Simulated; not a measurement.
**InPd: response to strain**

Aim: deform InPd (z strained by -1.5 % at fixed volume) and compute stress, forces and field gradients with LAPW, PAW and all-electron datasets made for the crystal.

Method: DFT LDA, scalar-relativistic.

## Step 1: The system as given

It takes space group Pm-3m (No. 221, cubic). The conventional cell has a = 3.272 Å, b = 3.272 Å, c = 3.272 Å, α = 90.00°, β = 90.00°, γ = 90.00°. In (site symmetry m-3m) is surrounded by 8 Pd at 2.83 Å. Around Pd (site symmetry m-3m) lie 8 In at 2.83 Å.

Structure file:

```cif
data_structure
_symmetry_space_group_name_H-M 'P 1'
_symmetry_Int_Tables_number 1
_cell_length_a 3.2719
_cell_length_b 3.2719
_cell_length_c 3.2719
_cell_angle_alpha 90.000
_cell_angle_beta 90.000
_cell_angle_gamma 90.000
_cell_volume 35.03
loop_
_atom_site_label
_atom_site_type_symbol
_atom_site_fract_x
_atom_site_fract_y
_atom_site_fract_z
_atom_site_occupancy
In1 In 0.00000 0.00000 0.00000 1
Pd1 Pd 0.50000 0.50000 0.50000 1
```

Atoms are numbered in the order of the input: In1, Pd2.

## Step 2: The deformed structure

Space group Pm-3m before, P4/mmm after.

## Step 3: All-electron LAPW

Input file input.yaml:

```yaml
crystal:
  lattice:
    - [3.2967034778, 0.0, 0.0]
    - [0.0, 3.2967034778, 0.0]
    - [0.0, 0.0, 3.2228065083]
  atoms:
    - { symbol: In, position: [0.0, 0.0, 0.0] }
    - { symbol: Pd, position: [0.5, 0.5, 0.5] }
kpoints:
  mp_grid: { grid: [13, 13, 13] }
scf:
  occupations: { method: fermi_dirac, width: 0.03 }
hamiltonian:
  xc: lda
  pseudopotentials: { kind: all_electron, lapw: { basis_error: 0.001 } }
output:
  forces: true
  stress: true
  eigenvalues: true
```

What it wrote:

```text
LAPW: plane waves up to 8.107 Å⁻¹, error target 1.0e-3 eV per atom; small_component_spin mean_spin; Pd in spheres of 1.414 Å, 28 of its electrons in bands, Dirac shells []; In in spheres of 1.419 Å, 21 of its electrons in bands, Dirac shells []
Engine: dft
Pseudopotentials: kind: all_electron
Pseudopotential: In, LAPW, valence charge 21, Koelling and Harmon's equation, gaussian nucleus
Pseudopotential: Pd, LAPW, valence charge 28, Koelling and Harmon's equation, gaussian nucleus
Functional definition: SPW92
  exchange = slater_x
  correlation = pw_c
Crystal: 2 atoms, lattice volume = 35.026 Å³
Basis set: ecut = 250.415478054609 eV, 325 PW (Γ), exchange–correlation at level 2
Bands: 30, of which v1, the nominal top of the filled ones, is band 25 counted from 1 (24 counted from 0)
Symmetry: 16 space group operations
Space group: P4/mmm (ITA 123), of the structure as read, at distance tolerance 3.3e-5 Å
k-points: 196 of 2197
Non-local potential: In, projectors of the file, none
Non-local potential: Pd, projectors of the file, none
Initial density: superposition of atomic densities (chi_scale 0.1, normalization cell, long waves kept (reshape's long-wave potential 0.00 eV rms))
Initial wavefunctions: plane waves of lowest kinetic energy (no species holds an atomic orbital)
Functional: x = slater, c = lda
iter 1 solved again at ethr=2.62e-3 eV; its pass at ethr=1.00e-1 eV (dr2=1.29e0 eV) is discarded
SCF iter   1: F=—  HF=-297086.676184 eV  |F-HF|=—  |Δ(HF+E_count)|=         —  Δρ=5.29e-2  dr2=1.29e0  ethr=2.62e-3  ⟨swp⟩=2.0  Hψ=37045  notcnv=0
preconditioner: auto → Kerker (q_TF=auto, 2.885 Å⁻¹)  [metal: Δε(μ)=0.008 eV  Ē_g=14.983 eV  σ=0.030 eV  W_gap=0.07  n_scr=18 (ndim 8)  ℏωp=30.1 eV  f_vac=0.000  D(μ)=1.32/eV (n_scr^D=6)]
SCF iter   2: F=—  HF=-297086.345252 eV  |F-HF|=—  |Δ(HF+E_count)|=   3.31e-1  Δρ=2.82e-2  dr2=4.76e-1  ethr=2.62e-3  ⟨swp⟩=2.9  Hψ=17167  notcnv=0
iter 3 solved again at ethr=5.16e-5 eV; its pass at ethr=9.72e-4 eV (dr2=2.53e-2 eV) is discarded
SCF iter   3: F=—  HF=-297085.069050 eV  |F-HF|=—  |Δ(HF+E_count)|=    1.28e0  Δρ=9.09e-3  dr2=2.53e-2  ethr=5.16e-5  ⟨swp⟩=2.0  Hψ=29388  notcnv=0
SCF iter   4: F=—  HF=-297085.053307 eV  |F-HF|=—  |Δ(HF+E_count)|=   1.57e-2  Δρ=5.01e-3  dr2=9.46e-3  ethr=5.16e-5  ⟨swp⟩=2.0  Hψ=17207  notcnv=0
SCF iter   5: F=—  HF=-297085.052128 eV  |F-HF|=—  |Δ(HF+E_count)|=   1.18e-3  Δρ=2.41e-3  dr2=2.51e-3  ethr=1.93e-5  ⟨swp⟩=2.0  Hψ=16573  notcnv=0
SCF iter   6: F=—  HF=-297085.052428 eV  |F-HF|=—  |Δ(HF+E_count)|=   3.00e-4  Δρ=4.15e-4  dr2=4.80e-5  ethr=5.13e-6  ⟨swp⟩=2.0  Hψ=16595  notcnv=0
SCF iter   7: F=—  HF=-297085.052324 eV  |F-HF|=—  |Δ(HF+E_count)|=   1.04e-4  Δρ=2.76e-4  dr2=1.20e-5  ethr=9.79e-8  ⟨swp⟩=2.0  Hψ=16595  notcnv=0
SCF iter   8: F=—  HF=-297085.052314 eV  |F-HF|=—  |Δ(HF+E_count)|=   1.06e-5  Δρ=5.91e-5  dr2=9.95e-7  ethr=2.46e-8  ⟨swp⟩=2.0  Hψ=16594  notcnv=0
SCF iter   9: F=—  HF=-297085.052314 eV  |F-HF|=—  |Δ(HF+E_count)|=   2.07e-7  Δρ=2.53e-5  dr2=4.38e-7  ethr=2.03e-9  ⟨swp⟩=2.0  Hψ=16594  notcnv=0
SCF iter  10: F=-297085.052314 eV  HF=-297085.052314 eV  |F-HF|=6.93e-9  |Δ(HF+E_count)|=   2.48e-7  Δρ=4.41e-6  dr2=1.40e-8  ethr=8.93e-10  ⟨swp⟩=2.0  Hψ=16595  notcnv=0
SCF 1 converged in 10 iterations: F = -297085.052314 eV  dr2 = 1.40e-8
SCF converged after 10 iterations
Free energy (F): -297085.052314 eV
Harris-Foulkes:  -297085.052314 eV  (|F-HF|=6.93e-9)
Internal energy: -297085.048920 eV  (E = F + TS)
E sigma→0 (E₀):  -297085.050617 eV
Entropy (-TS):   -0.003393 eV (-1.697 meV/atom)
Fermi energy:    19.582677 eV
--- Per-component energies (eV) ---
  E_band       = -3625.652084
  E_kinetic    = 310913.588758
  E_xc         = -8005.338069
  E_electrostatic = -599993.299609  (all electrons and nuclei)
  E_smearing   = -0.003393  (= −TS)
  E_closure    = 0.000000  (closes the sum)
  E_atoms      = -297075.733373  (free atoms, spherical and without spin; not in F)
  Σ components = -297085.052314   (vs F -297085.052314, Δ=0.00e0)
  Basis errors (estimates in eV, not in F): energy 2.8e-4 per atom: plane waves 2.4e-4 (1.2e-4 summed), levels above the bands 3.2e-92, relativity 3.5e-9, radial functions 4.3e-5, core shells 8.9e-8; eigenvalues (radial functions only) 2.9e-6; not estimated: angular momenta, meshes, grids; target (lapw.basis_error) 1.0e-3; muffin-tin radii Pd 1.414 Å, In 1.419 Å
--- Forces (eV/Å), atoms counted from 1 ---
  atom   1  In     0.00000000    -0.00000000     0.00000000
  atom   2  Pd     0.00000000     0.00000000     0.00000000
  max |Σ_I F_I| component: 1.58e-30 eV/Å
--- Stress (GPa, compression-positive) ---
       -7.070340       0.000000       0.000000
        0.000000      -7.070340       0.000000
        0.000000       0.000000      -6.503812
  P = ⅓ Tr σ = -6.8815 GPa (-68.815 kbar)
--- Band table (eV; the first three rows and the last of 196) ---
  k-point 0: bands = ["-305.3841", "-305.3781", "-305.3781", "-305.3651", "-305.3621", "-95.5926", "-64.7937", "-54.1887", "-54.1859", "-54.1859", "-30.6109", "-30.6109", "-30.5977", "4.6755", "4.7118", "5.0974", "5.1135", "5.1135", "9.4193", "15.7226", "15.7562", "17.2362", "17.2976", "17.2976", "23.4747", "23.4747", "24.1080", "28.6742", "30.1103", "30.4723"]
  k-point 1: bands = ["-305.3841", "-305.3781", "-305.3781", "-305.3651", "-305.3621", "-95.5925", "-64.7936", "-54.1890", "-54.1859", "-54.1859", "-30.6108", "-30.6108", "-30.5999", "4.6985", "4.7155", "5.0995", "5.1060", "5.1060", "9.5160", "15.7463", "15.7577", "17.2187", "17.2187", "17.2317", "23.4039", "23.6724", "23.6724", "28.8827", "30.0802", "31.1227"]
  k-point 2: bands = ["-305.3841", "-305.3781", "-305.3781", "-305.3651", "-305.3621", "-95.5925", "-64.7933", "-54.1901", "-54.1858", "-54.1858", "-30.6103", "-30.6103", "-30.6061", "4.7257", "4.7619", "5.0855", "5.0855", "5.1055", "9.8059", "15.7621", "15.7927", "17.0162", "17.0162", "17.2193", "21.9810", "24.2311", "24.2311", "29.0549", "29.9926", "32.8655"]
  k-point 195: bands = ["-305.3841", "-305.3781", "-305.3781", "-305.3651", "-305.3621", "-95.5919", "-64.7892", "-54.1946", "-54.1898", "-54.1898", "-30.6341", "-30.6341", "-30.6306", "4.8253", "4.8285", "4.8482", "5.3071", "5.3281", "14.5805", "14.7078", "14.7141", "17.8114", "17.8893", "19.3871", "22.2040", "23.0038", "23.0455", "24.3160", "24.4778", "24.5994"]
```

It took 62 s on 1 thread, shared host.

In short: pressure -6.88 GPa; no gap.

## Step 4: PAW on the default files

input.yaml, as its differences from that of step 3:

```diff
@@ -14,3 +14,3 @@
   xc: lda
-  pseudopotentials: { kind: all_electron, lapw: { basis_error: 0.001 } }
+  pseudopotentials: { kind: paw }
 output:
@@ -19 +19,2 @@
   eigenvalues: true
+  efg: { contact_densities: true }
```

What it wrote:

```text
Pd, In: output.efg is read without spin–orbit coupling, which moves field gradients at and beside such atoms by some per cent and up to a factor of two; PAW files take it under magnetization.noncollinear and magnetization.spin_orbit
Engine: dft
Pseudopotentials: kind: paw
Pseudopotential: In, paw, valence charge 13, recommended cutoff 420 eV (normal)
Pseudopotential: Pd, paw, valence charge 18, recommended cutoff 420 eV (normal)
Functional definition: SPW92
  exchange = slater_x
  correlation = pw_c
Crystal: 2 atoms, lattice volume = 35.026 Å³
Basis set: ecut = 420 eV, 723 PW (Γ)
Bands: 20, of which v1, the nominal top of the filled ones, is band 16 counted from 1 (15 counted from 0)
Symmetry: 16 space group operations
Space group: P4/mmm (ITA 123), of the structure as read, at distance tolerance 3.3e-5 Å
k-points: 196 of 2197
Non-local potential: In, projectors of the file, l = 0: 2, l = 1: 2, l = 2: 2, l = 3: 2
Non-local potential: Pd, projectors of the file, l = 0: 2, l = 1: 2, l = 2: 2, l = 3: 1
PAW form: soft (Blöchl's): semilocal exchange-correlation on the pseudo side does not see the compensation charge
PAW frozen core: In, regenerated for the run's functional, and the local potential with it (the file was generated under x = pbe(κ = 0.804, μ = 0.2195149727645171), c = pbe(β = 0.06672455060314922))
PAW frozen core: Pd, regenerated for the run's functional, and the local potential with it (the file was generated under x = pbe(κ = 0.804, μ = 0.2195149727645171), c = pbe(β = 0.06672455060314922))
PAW one-centre angular grid: In, 590 points (default); XC on 64 Gauss nodes
PAW one-centre angular grid: Pd, 590 points (default); XC on 64 Gauss nodes
Initial density: superposition of atomic densities (neutral atoms: chi_scale 0, normalization atom), corrected by the library's trained network
Initial wavefunctions: pseudopotential atomic-orbital guess
Functional: x = slater, c = lda
SCF iter   1: F=—  HF=-12302.798868 eV  |F-HF|=—  |Δ(HF+E_count)|=         —  Δρ=1.17e-2  dr2=4.16e-2  ethr=1.77e-3  ⟨swp⟩=5.9  Hψ=17650  notcnv=0
preconditioner: auto → none  [metal: Δε(μ)=0.013 eV  Ē_g=14.373 eV  σ=0.030 eV  W_gap=0.11  n_scr=6 (ndim 8)  ℏωp=30.1 eV  f_vac=0.000  D(μ)=1.30/eV (n_scr^D=6)  sad-step TF]
SCF iter   2: F=—  HF=-12302.791685 eV  |F-HF|=—  |Δ(HF+E_count)|=   7.18e-3  Δρ=5.79e-3  dr2=1.21e-2  ethr=1.34e-4  ⟨swp⟩=2.3  Hψ=6886  notcnv=0  defer=56
SCF iter   3: F=—  HF=-12302.788956 eV  |F-HF|=—  |Δ(HF+E_count)|=   2.73e-3  Δρ=8.45e-4  dr2=1.62e-4  ethr=3.91e-5  ⟨swp⟩=2.1  Hψ=5553  notcnv=0  defer=56
SCF iter   4: F=—  HF=-12302.788908 eV  |F-HF|=—  |Δ(HF+E_count)|=   4.75e-5  Δρ=1.82e-4  dr2=1.42e-5  ethr=5.24e-7  ⟨swp⟩=2.0  Hψ=5091  notcnv=0  defer=56
SCF iter   5: F=—  HF=-12302.788906 eV  |F-HF|=—  |Δ(HF+E_count)|=   1.88e-6  Δρ=3.58e-5  dr2=2.68e-7  ethr=4.58e-8  ⟨swp⟩=2.0  Hψ=6097  notcnv=0  defer=56
SCF iter   6: F=-12302.788906 eV  HF=-12302.788906 eV  |F-HF|=8.22e-10  |Δ(HF+E_count)|=   3.07e-8  Δρ=3.16e-6  dr2=1.81e-9  ethr=3.23e-10  ⟨swp⟩=6.0  Hψ=15669  notcnv=0
SCF 1 converged in 6 iterations: F = -12302.788906 eV  dr2 = 1.81e-9
SCF converged after 6 iterations
Free energy (F): -12302.788906 eV
Harris-Foulkes:  -12302.788906 eV  (|F-HF|=8.22e-10)
Internal energy: -12302.785516 eV  (E = F + TS)
E sigma→0 (E₀):  -12302.787211 eV
Entropy (-TS):   -0.003390 eV (-1.695 meV/atom)
Fermi energy:    16.403386 eV
--- Per-component energies (eV) ---
  E_band       = -154.352727
  E_kinetic    = 760.420557
  E_local      = -2907.456804  (includes V_loc(G=0)·N_el)
  E_nonlocal   = 593.959296
  E_hartree    = 1175.372742
  E_xc         = -381.770618
  E_vxc        = -313.302250  (∫ρ·V_xc dr)
  E_paw        = -7640.427711  (= ΣΔE_a)
  E_vpaw       = -638.720103  (= ΣTr[D̂ρ^β])
  E_aug_tail   = 0.000231  (compensation charges beyond the density's cutoff)
  E_ewald      = -3903.848480
  E_core_change = 0.965270  (= ΣΔE_core)
  E_smearing   = -0.003390  (= −TS)
  E_closure    = 0.000000  (closes the sum)
  Σ components = -12302.788906   (vs F -12302.788906, Δ=0.00e0)
--- Forces (eV/Å), atoms counted from 1 ---
  atom   1  In     0.00000000     0.00000000     0.00000000
  atom   2  Pd     0.00000000    -0.00000000     0.00000000
  max |Σ_I F_I| component: 6.94e-29 eV/Å
--- Stress (GPa, compression-positive) ---
       -7.092824       0.000000       0.000000
        0.000000      -7.092824       0.000000
        0.000000       0.000000      -6.525128
  P = ⅓ Tr σ = -6.9036 GPa (-69.036 kbar)
--- PAW observables at the nuclei: V_zz in 10²¹ V/m², potentials from the cell's mean, atoms counted from 1 ---
  atom   1  In V_zz =    +0.203674   η = 0.0000   by run symmetry: allowed
            electrostatic potential = -7946.262713 V   contact ρ = 1128453.683122 e/Å³
  atom   2  Pd V_zz =    -0.684345   η = 0.0000   by run symmetry: allowed
            electrostatic potential = -7253.550201 V   contact ρ = 862081.801738 e/Å³
--- Band table (eV; the first three rows and the last of 196) ---
  k-point 0: bands = ["-68.0034", "-33.8077", "-33.8077", "-33.7942", "1.4901", "1.5269", "1.9119", "1.9275", "1.9275", "6.2411", "12.5473", "12.5806", "14.0579", "14.1194", "14.1194", "20.2972", "20.2972", "20.9304", "25.4670", "26.9318"]
  k-point 1: bands = ["-68.0032", "-33.8075", "-33.8075", "-33.7964", "1.5130", "1.5306", "1.9141", "1.9201", "1.9201", "6.3379", "12.5709", "12.5822", "14.0407", "14.0407", "14.0535", "20.2257", "20.4948", "20.4948", "25.6791", "26.9017"]
  k-point 2: bands = ["-68.0029", "-33.8071", "-33.8071", "-33.8025", "1.5408", "1.5763", "1.8995", "1.8995", "1.9200", "6.6279", "12.5867", "12.6171", "13.8385", "13.8385", "14.0411", "18.8023", "21.0533", "21.0533", "25.8564", "26.8143"]
  k-point 195: bands = ["-67.9988", "-33.8307", "-33.8307", "-33.8269", "1.6396", "1.6428", "1.6630", "2.1211", "2.1415", "11.4060", "11.5334", "11.5394", "14.6329", "14.7109", "16.2087", "19.0245", "19.8248", "19.8665", "21.1369", "21.2990"]
```

Wall time 8.4 s (1 thread, shared host).

Read from it: pressure -6.90 GPa; no gap; Vzz In1 0.20 (η = 0.00), Pd2 -0.68 (η = 0.00) (10²¹ V/m²).

(Continued in part 2 of 2.)
